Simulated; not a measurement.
Predict the output of the script below (Python API).

Script `cdte_kconv.py`:
```python
"""k-point test for CdTe."""

import dft as az
import numpy as np
import pandas as pd

vectors = np.array([
    [4.633267, 0.0, 0.0],
    [-2.316634, 4.012527, 0.0],
    [0.0, 0.0, 7.602432],
])
structure = (
    az.Lattice.of(vectors)
    .atom("Cd", (1 / 3, 2 / 3, 0.000365))
    .atom("Cd", (2 / 3, 1 / 3, 0.500365))
    .atom("Te", (1 / 3, 2 / 3, 0.374635))
    .atom("Te", (2 / 3, 1 / 3, 0.874635))
)

setup = structure.calculation().functional("r2scan").occupations(az.OccupationsMethod.FIXED).band_table()

rows = []
for value in [0.8, 0.6, 0.5, 0.4, 0.33]:
    r = setup.kpoints(spacing=value).run().report
    rows.append((value, r["free_energy_ev"] / len(r["lattice"]["sites"]), r["n_iterations"], r["gap_by_band_count_ev"], r["n_kpoints"]))

table = pd.DataFrame(rows, columns=["spacing (1/A)", "F/atom (eV)", "iterations", "gap by band count (eV)", "k-points"])
print(table.round(5).to_string(index=False))

# the last row is the reference
for row in rows[:-1]:
    shift = 1000 * (row[1] - rows[-1][1])
    print(f"{row[0]}: {shift:+.2f} meV/atom" + ("  (within 1 meV)" if abs(shift) < 1 else ""))
```

```console
$ python cdte_kconv.py
DeckWarning: basis.ecutwfc = 500 eV, auto-derived from the records' recommended cutoffs: set by Cd (their level for a meta-GGA)
 spacing (1/A)  F/atom (eV)  iterations  gap by band count (eV)  k-points
          0.80  -7631.78121           7                 1.14627         4
          0.60  -7632.01319           7                 1.18914         6
          0.50  -7632.05475           7                 1.20038         8
          0.40  -7632.05451           7                 1.19943         8
          0.33  -7632.06367           7                 1.20285        10
0.8: +282.46 meV/atom
0.6: +50.48 meV/atom
0.5: +8.92 meV/atom
0.4: +9.16 meV/atom
```
(Warnings from the package without file and line.)

Semilocal gaps usually lie well under measured ones. This cell is a computed structure, which may not be the phase found in nature. Gaps and levels are Kohn-Sham values on a finite set of k-points, without spin-orbit coupling. Shifts are counted from the finest mesh, which is itself no proven limit. Hardware and time: 38 s on 1 thread of Arm Neoverse V2, on a shared host, peak memory 0.69 GiB.
